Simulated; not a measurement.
# RbCaH3: properties at the relaxed cell, part 2 of 2

Aim: for RbCaH3, relax it again with other functionals.

DFT PBE, scalar-relativistic, plane waves, PAW. The steps go on from the part before. Steps at another level of theory say so in their titles or inputs.

## 4. The cell under PBE+D3(BJ)

input.yaml reads:

```yaml
crystal:
  lattice:
    - [4.5402813177, 0.0, 0.0]
    - [0.0, 4.5402813177, 0.0]
    - [0.0, 0.0, 4.5402813177]
  atoms:
    - { symbol: Rb, position: [0.0, 0.0, 0.0] }
    - { symbol: Ca, position: [0.5, 0.5, 0.5] }
    - { symbol: H, position: [0.0, 0.5, 0.5] }
    - { symbol: H, position: [0.5, 0.0, 0.5] }
    - { symbol: H, position: [0.5, 0.5, 0.0] }
basis:
  ecutwfc: 420
kpoints:
  mp_grid: { grid: [6, 6, 6] }
hamiltonian:
  xc: pbe
  dispersion: d3bj
scf:
  occupations: { method: gaussian, width: 0.02 }
output:
  forces: true
  stress: true
  eigenvalues: true
relax:
  adjacent_minimum: "off"
  f_tol: 0.005
  max_steps: 50
  cell: { stress_tol: 0.05 }
```

The run is started by

```bash
dft run input.yaml --threads 1 --pin off --max-ram 2560MiB --backend cpu --events-out ev --progress --plain --runs-dir out
```

What it wrote:

```text
Warning: RAYON_NUM_THREADS=1 ignored (pool sized by the plan → 1); use --threads N
Engine: dft, x86_64-unknown-linux-gnu
Pseudopotentials: kind: paw
Pseudopotential: Rb, paw, valence charge 9, recommended cutoff 420 eV (normal), Rb.paw
Pseudopotential: Ca, paw, valence charge 10, recommended cutoff 420 eV (normal), Ca.paw
Pseudopotential: H, paw, valence charge 1, recommended cutoff 420 eV (normal), H.paw
Functional definition: PBE
  parameter kappa = 0.804
  parameter beta = 0.06672455060314922
  exchange = pbe_x(kappa = kappa, mu = beta*pi^2/3)
  correlation = pbe_c(beta = beta)
Crystal: 5 atoms, lattice volume = 93.594 Å³
Basis set: ecut = 420 eV, 1839 PW (Γ), exchange–correlation on 64×64×64 points (8 copies of the dense FFT grid, shifted against one another)
Bands: 16, of which v1, the nominal top of the filled ones, is band 11 counted from 1 (10 counted from 0)
Symmetry: 48 space group operations
Space group: Pm-3m (ITA 221), of the structure as read, at distance tolerance 4.5e-5 Å
k-points: 20 of 216
Non-local potential: Rb, projectors of the file, l = 0: 3, l = 1: 2, l = 2: 2
Non-local potential: Ca, projectors of the file, l = 0: 3, l = 1: 2, l = 2: 2
Non-local potential: H, projectors of the file, l = 0: 2, l = 1: 1
PAW form: soft (Blöchl's): semilocal exchange-correlation on the pseudo side does not see the compensation charge
PAW one-centre angular grid: Rb, 110 points (default); XC on 64 Gauss nodes
PAW one-centre angular grid: Ca, 110 points (default); XC on 64 Gauss nodes
PAW one-centre angular grid: H, 110 points (default); XC on 64 Gauss nodes
Initial density: superposition of atomic densities (neutral atoms: chi_scale 0, normalization atom), corrected by the library's trained network
Initial wavefunctions: pseudopotential atomic-orbital guess
Functional: x = pbe(κ = 0.804, μ = 0.2195149727645171), c = pbe(β = 0.06672455060314922)
SCF iter   1: F=—  HF=-5134.380046 eV  |F-HF|=—  |Δ(HF+E_count)|=         —  Δρ=9.14e-4  dr2=1.22e-3  ethr=1.77e-3  ⟨swp⟩=7.8  Hψ=2162  notcnv=0
preconditioner: auto → Resta (q_TF=auto, 2.143 Å⁻¹)  ε∞=2.6  [insulator: Δε(μ)=3.264 eV  Ē_g=10.604 eV  σ=0.020 eV  W_gap=1.00  n_scr=18 (ndim 8)  ℏωp=13.3 eV  f_vac=0.000  D(μ)=0.00/eV (n_scr^D=0)  ε∞_Penn≈2.6]
SCF iter   2: F=—  HF=-5134.380533 eV  |F-HF|=—  |Δ(HF+E_count)|=   4.87e-4  Δρ=4.93e-4  dr2=2.27e-4  ethr=5.54e-6  ⟨swp⟩=2.7  Hψ=760  notcnv=0  defer=19
SCF iter   3: F=—  HF=-5134.380626 eV  |F-HF|=—  |Δ(HF+E_count)|=   9.31e-5  Δρ=1.16e-4  dr2=1.45e-5  ethr=1.03e-6  ⟨swp⟩=2.0  Hψ=360  notcnv=0  defer=19
SCF iter   4: F=—  HF=-5134.380691 eV  |F-HF|=—  |Δ(HF+E_count)|=   6.56e-5  Δρ=2.77e-5  dr2=1.15e-6  ethr=6.59e-8  ⟨swp⟩=2.0  Hψ=360  notcnv=0  defer=19
iter 5 did not close the SCF: its close was put off for the readings that it lacked (scf_convergence_deferred on its scf_iter line)
SCF iter   5: F=-5134.380692 eV  HF=-5134.380692 eV  |F-HF|=3.15e-8  |Δ(HF+E_count)|=   6.86e-7  Δρ=4.37e-6  dr2=2.46e-8  ethr=5.22e-9  ⟨swp⟩=2.5  Hψ=468  notcnv=0  defer=19
SCF iter   6: F=-5134.380692 eV  HF=-5134.380692 eV  |F-HF|=2.74e-9  |Δ(HF+E_count)|=   3.73e-8  Δρ=1.34e-6  dr2=1.33e-9  ethr=1.12e-10  ⟨swp⟩=6.5  Hψ=1547  notcnv=0
SCF 1 converged in 6 iterations: F = -5134.380692 eV  dr2 = 1.33e-9
relax step   1: F+E_penalty+E_count = -5134.38069203 eV  Δ(F+E_penalty+E_count) = +0.000e0 eV  max|allowed force component| = 3.335e-29 eV/Å  Δτ_max = 0.0000 Å  P = -1.033 GPa  Ω = 93.594 Å³  (6 SCF iters, dr2 threshold 1.00e-7 eV, accepted)
Crystal: 5 atoms, lattice volume = 89.988 Å³
Basis set: ecut = 420 eV, 1791 PW (Γ), exchange–correlation on 64×64×64 points (8 copies of the dense FFT grid, shifted against one another)
Initial density: handed on by an earlier stage of this run
Initial wavefunctions: those handed on with the density
iter 1 solved again at ethr=3.34e-5 eV; its pass at ethr=3.10e-3 eV (dr2=7.34e-3 eV) is discarded
SCF iter   1: F=—  HF=-5134.397457 eV  |F-HF|=—  |Δ(HF+E_count)|=         —  Δρ=2.42e-3  dr2=7.25e-3  ethr=3.34e-5  ⟨swp⟩=1.2  Hψ=2092  notcnv=0
preconditioner: auto → Resta (q_TF=auto, 2.157 Å⁻¹)  ε∞=2.6  [insulator: Δε(μ)=3.290 eV  Ē_g=10.662 eV  σ=0.020 eV  W_gap=1.00  n_scr=18 (ndim 8)  ℏωp=13.6 eV  f_vac=0.000  D(μ)=0.00/eV (n_scr^D=0)  ε∞_Penn≈2.6]
SCF iter   2: F=—  HF=-5134.395456 eV  |F-HF|=—  |Δ(HF+E_count)|=   2.00e-3  Δρ=9.99e-4  dr2=1.67e-3  ethr=3.30e-5  ⟨swp⟩=2.4  Hψ=457  notcnv=0
SCF iter   3: F=—  HF=-5134.394952 eV  |F-HF|=—  |Δ(HF+E_count)|=   5.04e-4  Δρ=1.98e-4  dr2=4.54e-5  ethr=7.61e-6  ⟨swp⟩=2.4  Hψ=479  notcnv=0
SCF iter   4: F=—  HF=-5134.394993 eV  |F-HF|=—  |Δ(HF+E_count)|=   4.05e-5  Δρ=2.56e-5  dr2=4.72e-7  ethr=2.27e-9  ⟨swp⟩=6.2  Hψ=2021  notcnv=0
SCF iter   5: F=-5134.394993 eV  HF=-5134.394993 eV  |F-HF|=7.08e-8  |Δ(HF+E_count)|=   5.65e-7  Δρ=7.43e-6  dr2=3.34e-8  ethr=2.15e-9  ⟨swp⟩=3.0  Hψ=1150  notcnv=0
SCF 2 converged in 5 iterations: F = -5134.394993 eV  dr2 = 3.34e-8
relax step   2: F+E_penalty+E_count = -5134.39499328 eV  Δ(F+E_penalty+E_count) = -1.430e-2 eV  max|allowed force component| = 6.705e-30 eV/Å  Δτ_max = 0.0000 Å  P = -0.093 GPa  Ω = 89.988 Å³  energy of the carried Pulay correction = +1.306e-3 eV  (5 SCF iters, dr2 threshold 5.00e-7 eV, accepted)
Crystal: 5 atoms, lattice volume = 89.647 Å³
Basis set: ecut = 420 eV, 1743 PW (Γ), exchange–correlation on 64×64×64 points (8 copies of the dense FFT grid, shifted against one another)
iter 1 solved again at ethr=3.22e-7 eV; its pass at ethr=3.10e-3 eV (dr2=7.09e-5 eV) is discarded
SCF iter   1: F=—  HF=-5134.395198 eV  |F-HF|=—  |Δ(HF+E_count)|=         —  Δρ=2.41e-4  dr2=7.26e-5  ethr=3.22e-7  ⟨swp⟩=2.4  Hψ=2059  notcnv=0
preconditioner: auto → Resta (q_TF=auto, 2.159 Å⁻¹)  ε∞=2.6  [insulator: Δε(μ)=3.249 eV  Ē_g=10.706 eV  σ=0.020 eV  W_gap=1.00  n_scr=18 (ndim 8)  ℏωp=13.6 eV  f_vac=0.000  D(μ)=0.00/eV (n_scr^D=0)  ε∞_Penn≈2.6]
SCF iter   2: F=—  HF=-5134.395214 eV  |F-HF|=—  |Δ(HF+E_count)|=   1.61e-5  Δρ=9.92e-5  dr2=1.69e-5  ethr=3.22e-7  ⟨swp⟩=2.0  Hψ=377  notcnv=0
SCF iter   3: F=—  HF=-5134.395213 eV  |F-HF|=—  |Δ(HF+E_count)|=   1.14e-6  Δρ=2.01e-5  dr2=4.72e-7  ethr=7.66e-8  ⟨swp⟩=2.0  Hψ=380  notcnv=0
SCF iter   4: F=-5134.395213 eV  HF=-5134.395213 eV  |F-HF|=4.03e-9  |Δ(HF+E_count)|=   9.99e-8  Δρ=3.24e-6  dr2=9.91e-9  ethr=9.79e-11  ⟨swp⟩=4.8  Hψ=1608  notcnv=0
SCF 3 converged in 4 iterations: F = -5134.395213 eV  dr2 = 9.91e-9
relax step   3: F+E_penalty+E_count = -5134.39521279 eV  Δ(F+E_penalty+E_count) = -2.195e-4 eV  max|allowed force component| = 1.276e-29 eV/Å  Δτ_max = 0.0000 Å  P = +0.005 GPa  Ω = 89.647 Å³  energy of the carried Pulay correction = +1.432e-3 eV  (4 SCF iters, dr2 threshold 2.15e-8 eV, accepted)
Basis set: ecut = 420 eV, 1743 PW (Γ), exchange–correlation on 60×60×60 points (8 copies of the dense FFT grid, shifted against one another)
Initial wavefunctions: pseudopotential atomic-orbital guess (no wavefunctions were taken with the density)
iter 1 solved again at ethr=9.90e-8 eV; its pass at ethr=3.10e-3 eV (dr2=2.18e-5 eV) is discarded
SCF iter   1: F=—  HF=-5134.394045 eV  |F-HF|=—  |Δ(HF+E_count)|=         —  Δρ=8.01e-5  dr2=6.18e-7  ethr=9.90e-8  ⟨swp⟩=3.6  Hψ=3102  notcnv=0
preconditioner: auto → Resta (q_TF=auto, 2.159 Å⁻¹)  ε∞=2.6  [insulator: Δε(μ)=3.245 eV  Ē_g=10.710 eV  σ=0.020 eV  W_gap=1.00  n_scr=18 (ndim 8)  ℏωp=13.6 eV  f_vac=0.000  D(μ)=0.00/eV (n_scr^D=0)  ε∞_Penn≈2.6]
SCF iter   2: F=—  HF=-5134.393902 eV  |F-HF|=—  |Δ(HF+E_count)|=   1.43e-4  Δρ=4.16e-5  dr2=1.58e-7  ethr=2.81e-9  ⟨swp⟩=2.0  Hψ=540  notcnv=0
SCF iter   3: F=—  HF=-5134.393904 eV  |F-HF|=—  |Δ(HF+E_count)|=   1.70e-6  Δρ=3.09e-6  dr2=3.25e-9  ethr=7.17e-10  ⟨swp⟩=2.0  Hψ=380  notcnv=0
SCF iter   4: F=—  HF=-5134.393904 eV  |F-HF|=—  |Δ(HF+E_count)|=   8.17e-9  Δρ=1.04e-6  dr2=5.34e-10  ethr=1.48e-11  ⟨swp⟩=2.0  Hψ=500  notcnv=0
SCF iter   5: F=-5134.393904 eV  HF=-5134.393904 eV  |F-HF|=5.46e-12  |Δ(HF+E_count)|=   1.05e-9  Δρ=1.42e-7  dr2=1.18e-11  ethr=1.00e-12  ⟨swp⟩=3.3  Hψ=1355  notcnv=0
SCF 4 converged in 5 iterations: F = -5134.393904 eV  dr2 = 1.18e-11
relax step   4: F+E_penalty+E_count = -5134.39390385 eV  Δ(F+E_penalty+E_count) = +1.309e-3 eV  max|allowed force component| = 6.602e-30 eV/Å  Δτ_max = 0.0000 Å  P = -0.006 GPa  Ω = 89.647 Å³  stress off target by 6.44e-3 GPa  SCF on the basis re-selected at this cell (its energy is not comparable with the rows above)  (5 SCF iters)
basis re-selected at this cell: Δ(F+E_penalty+E_count) = +1.309e-3 eV, ΔP = -0.012 GPa vs the last step (what re-selecting the basis moved, of the pressure what is left beyond the Pulay correction that the steps carried, after the strain that the cell walked since its last selection, with what the two solves' SCF thresholds leave and, on support functions, any second-order correction that the steps lacked; it is no measure of the basis error at this ecutwfc). The dense FFT grid was sized anew with the basis: this SCF ran on 30×30×30 points, the steps before it on 32×32×32, so part of this shift can come from that change (see relax.cell in the input reference). This SCF's stress stands 6.44e-3 GPa from its target on what of the cell is left free (relax.cell.stress_tol is 5.00e-2 GPa) and its largest allowed force component is 6.60e-30 eV/Å (relax.f_tol is 5.00e-3 eV/Å): within both
SCF converged after 5 iterations
Free energy (F): -5134.393904 eV
Harris-Foulkes:  -5134.393904 eV  (|F-HF|=5.46e-12)
Internal energy: -5134.393904 eV  (E = F + TS)
E sigma→0 (E₀):  -5134.393904 eV
Fermi energy:    3.961109 eV
--- Per-component energies (eV) ---
  E_band       = -252.504647
  E_kinetic    = 511.897221
  E_local      = -1392.834188  (includes V_loc(G=0)·N_el)
  E_nonlocal   = 240.790016
  E_hartree    = 417.585301
  E_xc         = -295.872272
  E_vxc        = -344.281100  (∫ρ·V_xc dr)
  E_paw        = -3477.754380  (= ΣΔE_a)
  E_vpaw       = -103.243600  (= ΣTr[D̂ρ^β])
  E_aug_tail   = -0.003596  (compensation charges beyond the density's cutoff)
  E_ewald      = -1137.544634
  E_disp       = -0.657373  (pairwise vdW)
  E_smearing   = -0.000000  (= −TS)
  E_closure    = -0.000000  (closes the sum)
  Σ components = -5134.393904   (vs F -5134.393904, Δ=0.00e0)
--- Forces (eV/Å), atoms counted from 1 ---
  atom   1  Rb     0.00000000    -0.00000000    -0.00000000
  atom   2  Ca    -0.00000000    -0.00000000     0.00000000
  atom   3  H     -0.00000000    -0.00000000    -0.00000000
  atom   4  H     -0.00000000    -0.00000000     0.00000000
  atom   5  H     -0.00000000     0.00000000     0.00000000
  max |Σ_I F_I| component: 9.06e-30 eV/Å
--- Stress (GPa, compression-positive) ---
       -0.006442       0.000000      -0.000000
        0.000000      -0.006442       0.000000
       -0.000000       0.000000      -0.006442
  P = ⅓ Tr σ = -0.0064 GPa (-0.064 kbar)
--- Band table (eV; the first three rows and the last of 20) ---
  k-point 0: bands = ["-36.0493", "-22.9057", "-17.0726", "-17.0726", "-17.0726", "-6.9590", "-6.9590", "-6.9590", "-0.4506", "1.8951", "1.8951", "8.6142", "8.6142", "8.6142", "9.9391", "9.9391"]
  k-point 1: bands = ["-36.0491", "-22.9040", "-17.0815", "-17.0721", "-17.0721", "-7.0176", "-6.9556", "-6.9556", "-0.2176", "1.9322", "1.9516", "8.4683", "8.4683", "8.6850", "9.1210", "9.4254"]
  k-point 2: bands = ["-36.0485", "-22.9005", "-17.0993", "-17.0711", "-17.0711", "-7.1301", "-6.9487", "-6.9487", "0.3695", "1.8631", "2.0722", "8.2264", "8.2264", "8.4961", "8.6310", "8.8433"]
  k-point 19: bands = ["-36.0458", "-22.8842", "-17.1056", "-17.1056", "-17.1056", "-7.0967", "-7.0967", "-7.0967", "2.1147", "2.1147", "2.1147", "6.9115", "6.9115", "6.9115", "8.4306", "8.9627"]
--- Relaxed structure (3 steps of the walk, 3 accepted, 1 SCFs on fresh bases) ---
  F+E_penalty+E_count = -5134.39390385 eV   max|allowed force component| = 6.602e-30 eV/Å   (the final SCF, on the basis selected at the relaxed cell)
  cell:  # Å, volume = 89.6472 Å³
    - [4.475540806691478, 1.8858064038791684e-34, -7.0617431294198645e-34]
    - [-7.42285499399247e-34, 4.475540806691478, 6.419766481290786e-35]
    - [-6.419766481290786e-34, 6.419766481290786e-35, 4.475540806691478]
  atoms:
    - { symbol: Rb, position: [-4.772107796488423e-36, 1.789540423664753e-36, -2.4302400815348794e-37] }
    - { symbol: Ca, position: [0.5, 0.5, 0.5] }
    - { symbol: H, position: [5.832576195649323e-36, 0.5, 0.5] }
    - { symbol: H, position: [0.5, -8.837236658969398e-38, 0.5] }
    - { symbol: H, position: [0.5, 0.5, -3.534894664050682e-37] }
```

Wall time 15 s (1 thread of an x86-64 CPU, shared host); peak memory 0.37 GiB.

The steps of the relaxation:

| step | E - E(step 1) (eV/cell) | largest force component (eV/Å) | pressure (GPa) | volume (Å³) |
| --- | --- | --- | --- | --- |
| 1 | 0.0000 | 0.0000 | -1.03 | 93.59 |
| 2 | -0.0143 | 0.0000 | -0.09 | 89.99 |
| 3 | -0.0145 | 0.0000 | 0.01 | 89.65 |
| 4 | -0.0132 | 0.0000 | -0.01 | 89.65 |

Step 1 is the start. Step 4 repeats the geometry before it on a plane-wave basis chosen anew for that cell, so its energy need not be comparable with the rows above.

|  | before | after | change |
| --- | --- | --- | --- |
| a (Å) | 4.540 | 4.476 | -1.4 % |
| b (Å) | 4.540 | 4.476 | -1.4 % |
| c (Å) | 4.540 | 4.476 | -1.4 % |
| volume (Å³/atom) | 18.72 | 17.93 | -4.2 % |
| shortest distance (Å) | 2.270 | 2.238 | -1.4 % |
| space group (0.01 Å) | Pm-3m | Pm-3m | same |

Forces and stress were held to the start's 48 operations: a distortion of lower symmetry was not tested.

## 5. Relaxed cells side by side

Lengths are those of the vectors of the cell that was run.

| functional | a (Å) | b (Å) | c (Å) | volume (Å³/atom) | against the listed cell | gap on the mesh (eV) |
| --- | --- | --- | --- | --- | --- | --- |
| PBE | 4.540 | 4.540 | 4.540 | 18.72 | -0.4 % | 3.28 |
| LDA | 4.398 | 4.398 | 4.398 | 17.01 | -9.5 % | 2.83 |
| PBE+D3(BJ) | 4.476 | 4.476 | 4.476 | 17.93 | -4.6 % | 3.24 |

## 6. Outcome

This closing draws on all 2 parts.

```
                                                        quantity         value
step 3, run with ecutrho_ratio 6, chi_scale 0.1 (against step 2)  0.0 meV/atom
```

The volumes rise in the order LDA, PBE+D3(BJ), PBE, over 10.0 %. PBE comes nearest to the reported cell (-0.4 %), which holds thermal expansion that these runs lack.
